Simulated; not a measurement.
# SnO2: N on a O site, part 3 of 4

What does N on a O site do to the electrons of SnO2 (I4_1/amd host)? The defect is relaxed in a supercell and its densities are compared with the perfect crystal's.

DFT PBE, scalar-relativistic, plane waves, PAW.

## 4. The neutral defect

File input.yaml:

```yaml
crystal:
  lattice:
    - [6.000206, -2.000069, -5.123679]
    - [-2.000069, 6.000206, -5.123679]
    - [8.000274, 8.000274, -1.0e-06]
  atoms:
    - { symbol: Sn, position: [0.6249079995, 0.8742195261, 0.248920662] }
    - { symbol: Sn, position: [0.1221378069, 0.3786606503, 0.2459152111], spin: 0.2 }
    - { symbol: Sn, position: [0.3786965626, 0.1224769668, 0.5033235205], spin: 0.2 }
    - { symbol: Sn, position: [0.8747398562, 0.6259013944, 0.5007017176] }
    - { symbol: Sn, position: [0.1250715185, 0.3755275777, 0.749610143] }
    - { symbol: Sn, position: [0.626879632, 0.8750556428, 0.7497556131] }
    - { symbol: Sn, position: [0.8743647119, 0.6259366094, -0.0002941118] }
    - { symbol: Sn, position: [0.3752080034, 0.1243756435, 0.0001324911] }
    - { symbol: Sn, position: [0.0003565075, 0.0008980458, -0.0004331728] }
    - { symbol: Sn, position: [0.4996917447, 0.5002493764, -0.0001467865] }
    - { symbol: Sn, position: [0.7476912728, 0.2491211037, 0.2500395045] }
    - { symbol: Sn, position: [0.2492344048, 0.7493458048, 0.2498645612] }
    - { symbol: Sn, position: [0.5008168605, 0.5003469118, 0.4996646589] }
    - { symbol: Sn, position: [0.0014293849, 0.0013679448, 0.4991762653], spin: 0.2 }
    - { symbol: Sn, position: [0.2500078871, 0.7483542036, 0.7512781098] }
    - { symbol: Sn, position: [0.7497461505, 0.2503462068, 0.7503404078] }
    - { symbol: "N", position: [0.2103215846, 0.21123337, 0.3948852688], spin: 0.68 }
    - { symbol: O, position: [0.7041867784, 0.704856984, 0.3976879053] }
    - { symbol: O, position: [0.9530194217, 0.4542172376, 0.6487340549] }
    - { symbol: O, position: [0.454533227, 0.9524345908, 0.6501911707] }
    - { symbol: O, position: [0.7048498704, 0.7033269775, 0.8973091466] }
    - { symbol: O, position: [0.2054180213, 0.2039789597, 0.8969124109] }
    - { symbol: O, position: [0.45241822, 0.9526458014, 0.1485868579] }
    - { symbol: O, position: [0.9506875776, 0.4544837275, 0.1473927967] }
    - { symbol: O, position: [0.4248655413, 0.6664902538, 0.3479718933] }
    - { symbol: O, position: [0.9223587555, 0.1676177932, 0.3470765725] }
    - { symbol: O, position: [0.1695850582, 0.9206635189, 0.6062992925] }
    - { symbol: O, position: [0.6684725352, 0.4250277154, 0.6050367572] }
    - { symbol: O, position: [0.9240907784, 0.1694598183, 0.84934359] }
    - { symbol: O, position: [0.4258142327, 0.6680967107, 0.8483012751] }
    - { symbol: O, position: [0.6661196192, 0.4253799024, 0.1056928097] }
    - { symbol: O, position: [0.1672297574, 0.9252496385, 0.1050451941] }
    - { symbol: O, position: [0.7968583021, 0.7971176859, 0.1010772934] }
    - { symbol: O, position: [0.2970651447, 0.2956736642, 0.1016504843] }
    - { symbol: O, position: [0.5434666863, 0.0449386104, 0.3511686515] }
    - { symbol: O, position: [0.0447069815, 0.5453935603, 0.3528796393] }
    - { symbol: O, position: [0.2954131249, 0.2979721244, 0.6011222246] }
    - { symbol: O, position: [0.7976247755, 0.7988781828, 0.6004807419] }
    - { symbol: O, position: [0.0465187835, 0.544146811, 0.853705077] }
    - { symbol: O, position: [0.5466980687, 0.0452457622, 0.8524850238] }
    - { symbol: O, position: [0.8243000795, 0.0822059736, 0.1442858545] }
    - { symbol: O, position: [0.3222421524, 0.5867433783, 0.1405179509] }
    - { symbol: O, position: [0.5860978282, 0.3231548089, 0.4040815025] }
    - { symbol: O, position: [0.0822485437, 0.8255599313, 0.4006234271] }
    - { symbol: O, position: [0.3268457181, 0.5809234513, 0.6458287133] }
    - { symbol: O, position: [0.8276118343, 0.0815704103, 0.6464588222] }
    - { symbol: O, position: [0.0810207966, 0.8263226118, 0.9006588993] }
    - { symbol: O, position: [0.5813758356, 0.3256905062, 0.9011237138] }
magnetization:
  spin_polarized: true
basis:
  ecutwfc: 420
  fft_grid_basis: typed
kpoints:
  mp_grid: { grid: [2, 2, 1] }
hamiltonian:
  xc: pbe
  pseudopotentials: { kind: paw }
scf:
  occupations: { method: gaussian, width: 0.05 }
output:
  forces: true
  stress: false
  eigenvalues: true
  bader: true
  write_density: true
  volumetric_format: npy
  populations: true
```

Launch:

```console
dft run input.yaml --threads 4 --pin off --max-ram 10240MiB --backend cpu --events-out ev --progress --plain --runs-dir out
```

Standard output:

```text
Warning: RAYON_NUM_THREADS=4 ignored (pool sized by the plan → 4); use --threads N
Engine: dft, aarch64-unknown-linux-gnu
Pseudopotentials: kind: paw
Pseudopotential: Sn, paw, valence charge 14, recommended cutoff 420 eV (normal), Sn.paw
Pseudopotential: N, paw, valence charge 5, recommended cutoff 420 eV (normal), N.paw
Pseudopotential: O, paw, valence charge 6, recommended cutoff 420 eV (normal), O.paw
Functional definition: PBE
  parameter kappa = 0.804
  parameter beta = 0.06672455060314922
  exchange = pbe_x(kappa = kappa, mu = beta*pi^2/3)
  correlation = pbe_c(beta = beta)
Crystal: 48 atoms, lattice volume = 655.876 Å³
Basis set: ecut = 420 eV, 12805 PW (Γ), exchange–correlation on 120×120×160 points (8 copies of the dense FFT grid, shifted against one another)
Bands: 257, of which v1, the nominal top of the filled ones, is band 208 counted from 1 (207 counted from 0)
Symmetry: 1 space group operations
Space group: P1 (ITA 1), of the structure as read, at distance tolerance 8.7e-5 Å
Magnetic group: BNS 1.1 (UNI 1), of the structure as read, at distance tolerance 8.7e-5 Å
k-points: 4
Non-local potential: Sn, projectors of the file, l = 0: 2, l = 1: 2, l = 2: 2, l = 3: 2
Non-local potential: N, projectors of the file, l = 0: 2, l = 1: 2, l = 2: 1
Non-local potential: O, projectors of the file, l = 0: 2, l = 1: 2, l = 2: 1
PAW form: soft (Blöchl's): semilocal exchange-correlation on the pseudo side does not see the compensation charge
PAW one-centre angular grid: Sn, 590 points (default); XC on 64 Gauss nodes
PAW one-centre angular grid: N, 110 points (default); XC on 64 Gauss nodes
PAW one-centre angular grid: O, 110 points (default); XC on 64 Gauss nodes
Initial density: superposition of atomic densities (chi_scale 0.1, normalization cell, long waves kept (reshape's long-wave potential 0.21 eV rms))
Starting moments: Σ|m| = 1.28 μB on 4 of 48 sites
Initial wavefunctions: pseudopotential atomic-orbital guess
Functional: x = pbe(κ = 0.804, μ = 0.2195149727645171), c = pbe(β = 0.06672455060314922)
SCF iter   1: F=—  HF=-114365.070253 eV  |F-HF|=—  |Δ(HF+E_count)|=         —  Δρ=4.65e-2 (↑4.07e-2 ↓4.65e-2)  dr2=4.84e1  dr2_m=2.69e-1  M=0.061 μB ∫|m|=0.231 μB  β_m=0.30  ethr=3.10e-3  ⟨swp⟩=5.0  Hψ=7520  notcnv=0  defer=114
preconditioner: auto → Kerker (q_TF=auto, 2.528 Å⁻¹)  [metal: Δε(μ)=0.020 eV  Ē_g=19.767 eV  σ=0.050 eV  W_gap=0.22  n_scr=184 (ndim 8)  ℏωp=29.5 eV  f_vac=0.052  D(μ)=32.91/eV (n_scr^D=308)]
spin=Collinear: Kerker preconditioning applied to the charge; magnetization (m = ρ↑ − ρ↓) channel mixes plain (no charge-response kernel on spin).
SCF iter   2: F=—  HF=-114358.552380 eV  |F-HF|=—  |Δ(HF+E_count)|=    6.52e0  Δρ=2.99e-2 (↑2.82e-2 ↓2.99e-2)  dr2=1.64e1  dr2_m=2.54e-1  M=1.000 μB ∫|m|=1.042 μB  β_m=0.30  ethr=3.10e-3  ⟨swp⟩=2.0  Hψ=3202  notcnv=0  defer=334
preconditioner: auto → Resta (q_TF=auto, 2.528 Å⁻¹)  ε∞=3.3  [insulator: Δε(μ)=0.297 eV  Ē_g=19.621 eV  σ=0.050 eV  W_gap=1.00  n_scr=184 (ndim 8)  ℏωp=29.5 eV  f_vac=0.055  D(μ)=0.00/eV (n_scr^D=0)  ε∞_Penn≈3.3]
spin=Collinear: Resta preconditioning applied to the charge; magnetization (m = ρ↑ − ρ↓) channel mixes plain (no charge-response kernel on spin).
[... 8 lines left out ...]
spin-set hold released at iteration 9 (site moments contracting): the magnetisation degrees of freedom join the quasi-Newton model from the next iteration; the mixer history was flushed
[... 5 lines left out ...]
SCF iter  15: F=—  HF=-114354.873408 eV  |F-HF|=—  |Δ(HF+E_count)|=   1.20e-6  Δρ=3.42e-6 (↑3.16e-6 ↓3.42e-6)  dr2=2.76e-7  dr2_m=4.73e-9  M=1.000 μB ∫|m|=1.108 μB  β_m=0.86  ethr=4.96e-10  ⟨swp⟩=2.0  Hψ=2515  notcnv=0  defer=334
SCF iter  16: F=—  HF=-114354.873408 eV  |F-HF|=—  |Δ(HF+E_count)|=   3.36e-7  Δρ=2.95e-6 (↑2.88e-6 ↓2.95e-6)  dr2=2.03e-7  dr2_m=4.21e-10  M=1.000 μB ∫|m|=1.108 μB  β_m=0.71  ethr=2.41e-11  ⟨swp⟩=14.2  Hψ=10369  notcnv=0
SCF iter  17: F=-114354.873408 eV  HF=-114354.873408 eV  |F-HF|=5.54e-9  |Δ(HF+E_count)|=   6.53e-9  Δρ=5.41e-7 (↑5.41e-7 ↓5.18e-7)  dr2=6.13e-9  dr2_m=2.45e-10  M=1.000 μB ∫|m|=1.108 μB  ethr=2.41e-11  ⟨swp⟩=2.0  Hψ=5590  notcnv=0
SCF 1 converged in 17 iterations: F = -114354.873408 eV  dr2 = 6.13e-9
SCF converged after 17 iterations
Magnetization: 1.0000 μB (208.0000 up, 207.0000 down)
Absolute magnetization: 1.1088 μB (∫|ρ↑−ρ↓|, with the PAW one-centre terms)
Spin contamination: 0.0046 ħ² per cell (⟨S²⟩ above its minimum at these occupations)
Per-site moments (μB) at R_I (Å): [(-3.758225978087711e-5, 0.8447291980170356), (-0.0014435932259798528, 0.8368282961926379), (-0.0014790880207930098, 0.8367078358560835), (2.333762812844537e-5, 0.8456762130860196), (-3.76740195093341e-5, 0.8455861142133302), (4.941086413659121e-5, 0.8432382322915977), (-2.4353705172055987e-5, 0.8420971473030855), (-2.5118056361608166e-5, 0.8466075335472406), (-1.8448358528813995e-5, 0.8461144715708151), (7.706051549758598e-7, 0.8454717720341431), (-0.0003039754857829252, 0.843496701005455), (-5.1851517968341695e-5, 0.8462355383665221), (-2.6136756163555746e-5, 0.8478025027353475), (-0.0014092430986372686, 0.8513025200335704), (-0.00030006007615557994, 0.842475129937738), (-3.878962380759251e-5, 0.8463618878430487), (0.6774373499064203, 0.8643659288660331), (0.001261087113046042, 0.8485591457735735), (0.00022051484167588965, 0.8469821179889209), (8.769602345648194e-5, 0.8367078358560835), (1.699735543309398e-5, 0.8441221918264935), (0.002232522131218146, 0.848258504533226), (0.0002309534538157384, 0.84643883609847), (0.00013988356494003677, 0.8368282961926379), (-0.0002843069984824525, 0.8478025027353475), (0.00797967671922659, 0.843496701005455), (0.007777829786500484, 0.842475129937738), (0.00016884371237066174, 0.8479264174347144), (3.414877165907396e-5, 0.8465165484102318), (0.00038948888399231263, 0.8454717720341431), (-5.824333209389101e-5, 0.8458401444302512), (-4.9135877580300783e-5, 0.8461144715708151), (1.4151803382990372e-5, 0.8447291980170356), (0.022077262618906666, 0.8466779360608505), (0.022027227495109557, 0.8484290059894029), (0.0225553438240569, 0.8486515522149667), (0.023124867700197754, 0.8455861142133302), (0.0011449999826885554, 0.8456762130860196), (-0.0002494586129959051, 0.8473980016360713), (0.0006124603761106106, 0.8473847422107144), (0.0010634446422948284, 0.8473917569657913), (-0.0019387200005588174, 0.8462854539424699), (-0.001666969788874822, 0.846741093545389), (0.005373013921188704, 0.8462355383665221), (0.0011545031054392132, 0.8479287341069341), (0.004289271436749285, 0.8469506464065567), (0.00015174159015491904, 0.8475561403606149), (0.0007878057172649216, 0.8463618878430487)]
Free energy (F): -114354.873408 eV
Harris-Foulkes:  -114354.873408 eV  (|F-HF|=5.54e-9)
Internal energy: -114354.873408 eV  (E = F + TS)
E sigma→0 (E₀):  -114354.873408 eV
Fermi energy:    7.829362 eV
--- Per-component energies (eV) ---
  E_band       = -1745.684435
  E_kinetic    = 8610.707467
  E_local      = -28326.317820  (includes V_loc(G=0)·N_el)
  E_nonlocal   = 1074.451736
  E_hartree    = 14243.564185
  E_xc         = -8418.252606
  E_vxc        = -4483.262235  (∫ρ·V_xc dr)
  E_paw        = -71404.435377  (= ΣΔE_a)
  E_vpaw       = -7108.464045  (= ΣTr[D̂ρ^β])
  E_aug_tail   = 0.076645  (compensation charges beyond the density's cutoff)
  E_ewald      = -30134.667637
  E_smearing   = -0.000000  (= −TS)
  E_closure    = 0.000000  (closes the sum)
  Σ components = -114354.873408   (vs F -114354.873408, Δ=0.00e0)
--- Forces (eV/Å), atoms counted from 1 ---
  atom   1  Sn     0.00354031     0.00408276    -0.00136592
  atom   2  Sn     0.00600066     0.01048466     0.00721454
  atom   3  Sn    -0.01319821     0.00981663    -0.01110239
  atom   4  Sn    -0.00368624    -0.02425480    -0.00199791
  atom   5  Sn     0.00695104     0.01291536     0.00005536
  atom   6  Sn     0.00181748     0.01418219    -0.00136304
  atom   7  Sn     0.00216862     0.00691599     0.00245231
  atom   8  Sn    -0.01086480     0.00799157     0.01064100
  atom   9  Sn     0.00333244    -0.00368983    -0.00066418
  atom  10  Sn     0.02147202     0.00341714     0.00533183
  atom  11  Sn    -0.00884370    -0.00370644     0.00485310
  atom  12  Sn     0.01233974    -0.00581163     0.00713437
  atom  13  Sn    -0.02194251    -0.00496369     0.00287193
  atom  14  Sn     0.01012018    -0.01027433    -0.01903651
  atom  15  Sn    -0.00783518    -0.00563744     0.01959320
  atom  16  Sn     0.00827077    -0.00960716    -0.00284270
  atom  17  N     -0.00341474    -0.00264158     0.01391653
  atom  18  O      0.01069428     0.00894840     0.01327309
  atom  19  O     -0.00476379     0.00114861     0.00297583
  atom  20  O      0.00366393    -0.00076612    -0.00857517
  atom  21  O     -0.00196068    -0.00692479    -0.00379622
  atom  22  O      0.00696970    -0.00449717     0.00476932
  atom  23  O     -0.00564286    -0.00406327    -0.00088776
  atom  24  O      0.01553248    -0.00745001     0.00761121
  atom  25  O     -0.00565119    -0.00215678    -0.00595262
  atom  26  O     -0.00735358     0.00428060     0.00895526
  atom  27  O      0.00041287    -0.01042600    -0.00051028
  atom  28  O      0.00601765     0.00139659    -0.00178439
  atom  29  O     -0.01003016     0.00921653    -0.00104351
  atom  30  O     -0.00576576     0.00080476    -0.00047539
  atom  31  O     -0.01749975     0.00409801     0.00006409
  atom  32  O      0.00645393    -0.00082279     0.00016459
  atom  33  O     -0.00763512    -0.00268765    -0.00114767
  atom  34  O      0.00157956     0.00004922    -0.00687747
  atom  35  O     -0.00770260     0.01206709    -0.01778173
  atom  36  O      0.01471428     0.00126347    -0.00911369
  atom  37  O     -0.00143684    -0.01614066    -0.00252764
  atom  38  O      0.00900947     0.00640066    -0.00902866
  atom  39  O     -0.00708827    -0.00524320     0.00542058
  atom  40  O     -0.00027060     0.00220552    -0.00517102
  atom  41  O      0.00268085    -0.00315191     0.00343877
  atom  42  O     -0.00547789     0.00028878    -0.01009874
  atom  43  O      0.00726101     0.00344038     0.01237225
  atom  44  O     -0.00197590     0.01087578    -0.00170134
  atom  45  O      0.00665413    -0.00337243    -0.00244220
  atom  46  O     -0.01449698    -0.00693461     0.00633889
  atom  47  O      0.01263686     0.00996637    -0.00765871
  atom  48  O     -0.00575917    -0.00102968    -0.00449634
  max |Σ_I F_I| component: 4.84e-6 eV/Å
--- Band table (eV; the first three rows and the last of 8) ---
[... 4 lines left out ...]
--- Löwdin populations: 48 sites ---
  site symbol       q [e]    m [muB]
     0     Sn     12.2387    -0.0007
     1     Sn     12.2842    -0.0127
     2     Sn     12.2841    -0.0127
     3     Sn     12.2390    -0.0010
     4     Sn     12.2384    -0.0007
     5     Sn     12.2348    -0.0004
     6     Sn     12.2345    -0.0001
     7     Sn     12.2383    -0.0007
     8     Sn     12.2383    -0.0001
     9     Sn     12.2375    -0.0004
    10     Sn     12.2400    -0.0011
    11     Sn     12.2400    -0.0006
    12     Sn     12.2395    -0.0004
    13     Sn     12.2941    -0.0120
    14     Sn     12.2391    -0.0008
    15     Sn     12.2393    -0.0003
    16      N      5.6660     0.9146
    17      O      6.8130     0.0014
    18      O      6.8146     0.0003
    19      O      6.8137     0.0002
    20      O      6.8133     0.0000
    21      O      6.8136     0.0024
    22      O      6.8142     0.0003
    23      O      6.8134     0.0002
    24      O      6.8130    -0.0003
    25      O      6.8154     0.0101
    26      O      6.8155     0.0099
    27      O      6.8128     0.0002
    28      O      6.8135     0.0000
    29      O      6.8132     0.0004
    30      O      6.8133    -0.0000
    31      O      6.8134    -0.0001
    32      O      6.8145     0.0000
    33      O      6.8108     0.0230
    34      O      6.8110     0.0229
    35      O      6.8102     0.0235
    36      O      6.8105     0.0241
    37      O      6.8112     0.0014
    38      O      6.8146    -0.0003
    39      O      6.8136     0.0007
    40      O      6.8134     0.0011
    41      O      6.8160    -0.0020
    42      O      6.8161    -0.0018
    43      O      6.8123     0.0058
    44      O      6.8135     0.0012
    45      O      6.8132     0.0046
    46      O      6.8142     0.0001
    47      O      6.8134     0.0009
  spilling = 0.005204 (of n_electrons = 415.000000)
--- Bader charges: 48 sites ---
  site symbol  charge [e]  shift [e]    m [muB]
     0     Sn      2.4912     0.0158    -0.0002
     1     Sn      2.4410     0.0154    -0.0029
     2     Sn      2.4413     0.0154    -0.0030
     3     Sn      2.4908     0.0157    -0.0001
     4     Sn      2.4919     0.0158    -0.0002
     5     Sn      2.4954     0.0159     0.0000
     6     Sn      2.4958     0.0160    -0.0001
     7     Sn      2.4916     0.0158    -0.0002
     8     Sn      2.4909     0.0157    -0.0001
     9     Sn      2.4919     0.0158     0.0000
    10     Sn      2.4888     0.0158    -0.0008
    11     Sn      2.4894     0.0155    -0.0002
    12     Sn      2.4895     0.0156    -0.0001
    13     Sn      2.4226     0.0145    -0.0010
    14     Sn      2.4899     0.0159    -0.0008
    15     Sn      2.4904     0.0157    -0.0002
    16      N     -1.0750     0.0078     0.8778
    17      O     -1.2451     0.0078     0.0014
    18      O     -1.2477     0.0079     0.0002
    19      O     -1.2486     0.0082     0.0001
    20      O     -1.2465     0.0080     0.0000
    21      O     -1.2458     0.0078     0.0023
    22      O     -1.2475     0.0080     0.0002
    23      O     -1.2484     0.0082     0.0002
    24      O     -1.2455     0.0077    -0.0004
    25      O     -1.2459     0.0074     0.0091
    26      O     -1.2460     0.0074     0.0088
    27      O     -1.2450     0.0079     0.0002
    28      O     -1.2459     0.0079     0.0000
    29      O     -1.2451     0.0080     0.0004
    30      O     -1.2456     0.0078    -0.0001
    31      O     -1.2456     0.0078    -0.0001
    32      O     -1.2477     0.0080     0.0000
    33      O     -1.2422     0.0078     0.0243
    34      O     -1.2418     0.0076     0.0243
    35      O     -1.2405     0.0075     0.0248
    36      O     -1.2415     0.0078     0.0254
    37      O     -1.2446     0.0081     0.0012
    38      O     -1.2475     0.0078    -0.0003
    39      O     -1.2460     0.0078     0.0006
    40      O     -1.2456     0.0079     0.0011
    41      O     -1.2486     0.0078    -0.0023
    42      O     -1.2487     0.0078    -0.0020
    43      O     -1.2445     0.0077     0.0058
    44      O     -1.2457     0.0078     0.0012
    45      O     -1.2456     0.0077     0.0047
    46      O     -1.2468     0.0079     0.0002
    47      O     -1.2457     0.0079     0.0008
  estimated error of the sums over rays = 6.4e-4 e
```

It took 2.4 min on 4 threads of Arm Neoverse V2, shared host; peak memory 3.4 GiB.

Spin density, up less down.

Spin density, up less down in a lattice plane of the grid's cell (edges 8.14 and 8.14 Å, at 0.395 of the third edge), which holds N and O.

Ten even steps from '0' (-0.01 e/Å³) to '9' (0.72 e/Å³):
```
000000000000000000000000
000000000000000000000000
000000000000000000000000
000000000000000000000000
000000000000000000000000
000000000000000000000000
000000000000000000000000
000000000000000000000000
000000000000000000000000
000000000000000000000000
000000000000000000000000
000000000000000000000000
000000000000000000000000
000123100000000000000000
000179200000000000000000
000029510000000000000000
000027510000000000000000
000001100000000000000000
000000000000000000000000
000000000000000000000000
```
Columns run along the first of these edges and rows up along the second, over one cell in 24 and 20 even steps from the bottom left corner. Atoms in the plane (fractional): N at (0.21, 0.21), O at (0.70, 0.70), O at (0.59, 0.32), O at (0.08, 0.83).

How large is the moment, and where does it sit?

- The supercell carries 1.0 μB.
- The unpaired spin is localised: over 95 % lies on the atoms within 3.2 Å of the site, which are 20 % of all atoms; mostly on the N atom at the site (85 %).

Density of the defect cell less that of the perfect one in a lattice plane of the grid's cell (edges 8.14 and 8.14 Å, at 0.395 of the third edge), which holds N and O.

Values in e/Å³, 12 rows by 12 columns:
```
-0.06 -0.08  0.02  0.00  0.00  0.01  0.02  0.00  0.00  0.00  0.00 -0.01
-0.26 -0.05  0.22  0.01  0.00 -0.01  0.00  0.00  0.01  0.01  0.00 -0.01
-0.04  0.09  0.07  0.00 -0.06 -0.12 -0.02  0.00  0.05  0.10  0.01  0.00
 0.00  0.00  0.00 -0.01 -0.20 -0.51 -0.02 -0.01 -0.10 -0.04  0.00 -0.01
 0.05 -0.02  0.00  0.00  0.01  0.11  0.03  0.00 -0.01 -0.01  0.00  0.01
 0.18  0.01  0.00  0.00  0.00  0.01  0.00  0.00  0.00  0.00  0.00  0.02
 0.01  0.00  0.00  0.00  0.00 -0.01 -0.11 -0.14  0.05  0.01  0.00  0.00
 0.00  0.00  0.02  0.06  0.02 -0.02 -0.50 -0.23  0.50  0.02  0.00 -0.01
-0.03 -0.01 -1.02 -0.20  0.10 -0.02 -0.09  0.09  0.15  0.01 -0.05 -0.12
-0.06 -0.01 -1.38 -1.11  0.04 -0.04 -0.01  0.00  0.01  0.00 -0.15 -0.65
 0.00  0.03 -0.04 -0.05  0.00  0.00 -0.04 -0.11 -0.01  0.00  0.03  0.03
 0.00  0.01  0.01  0.00  0.00  0.03  0.17 -0.13 -0.01  0.00  0.01  0.01
```
Columns run along the first of these edges and rows up along the second, over one cell in 12 and 12 even steps from the bottom left corner. Atoms in the plane (fractional): N at (0.21, 0.21), O at (0.70, 0.70), O at (0.59, 0.32), O at (0.08, 0.83).

[end of part 3 of 4]
